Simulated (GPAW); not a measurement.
AlFe3B:

```
Fe Al B
1.0
     3.82232    0.00000    0.00000
     0.00000    3.82232    0.00000
     0.00000    0.00000    3.82232
Fe Al B
3 1 1
Direct
  0.00000 0.00000 0.50000
  0.00000 0.50000 0.00000
  0.50000 0.00000 0.00000
  0.50000 0.50000 0.50000
  0.00000 0.00000 0.00000
```

The cell comes from a database or a generator and needn't be the stable form of this composition.

Base run:

* Program: GPAW 26.7.0
* Functional: PBEsol
* Potentials or basis: PAW data sets generated in the run's folder for this functional
* Cutoff: 800 eV
* Basis: pw
* k mesh: 7 × 7 × 7
* Occupations: fermi-dirac, width 0.05 eV
* Spin: collinear spin, ferromagnetic start
* Starting moments: [3.0, 3.0, 3.0, 0.0, 0.0] μB

Its results: pressure -5.6 GPa; net moment 4.12 μB per cell; site moments Fe +1.47; Al -0.07; B -0.05 μB.

Question: The run is repeated on the same cell with these changes: hubbard terms from none to Fe d U = 6 eV. What comes out?

Answer: Pressure 30.8 GPa; net moment 8.58 μB per cell; site moments Fe +3.09; Al -0.16; B -0.07 μB.

Caveats: the pressure on the cell as given is tens of GPa (some runs); the U is typed as a test and isn't derived for this compound (some runs).

Not every run made on this cell is shown here.

Wall time of the runs with 5 atoms in the input: PBEsol band structure, 3.5 min; PBEsol+U band structure, 4.1 min. They ran on one thread of Arm Neoverse V2. This isn't a like-for-like benchmark. The hosts were shared with other jobs, which can slow a run.
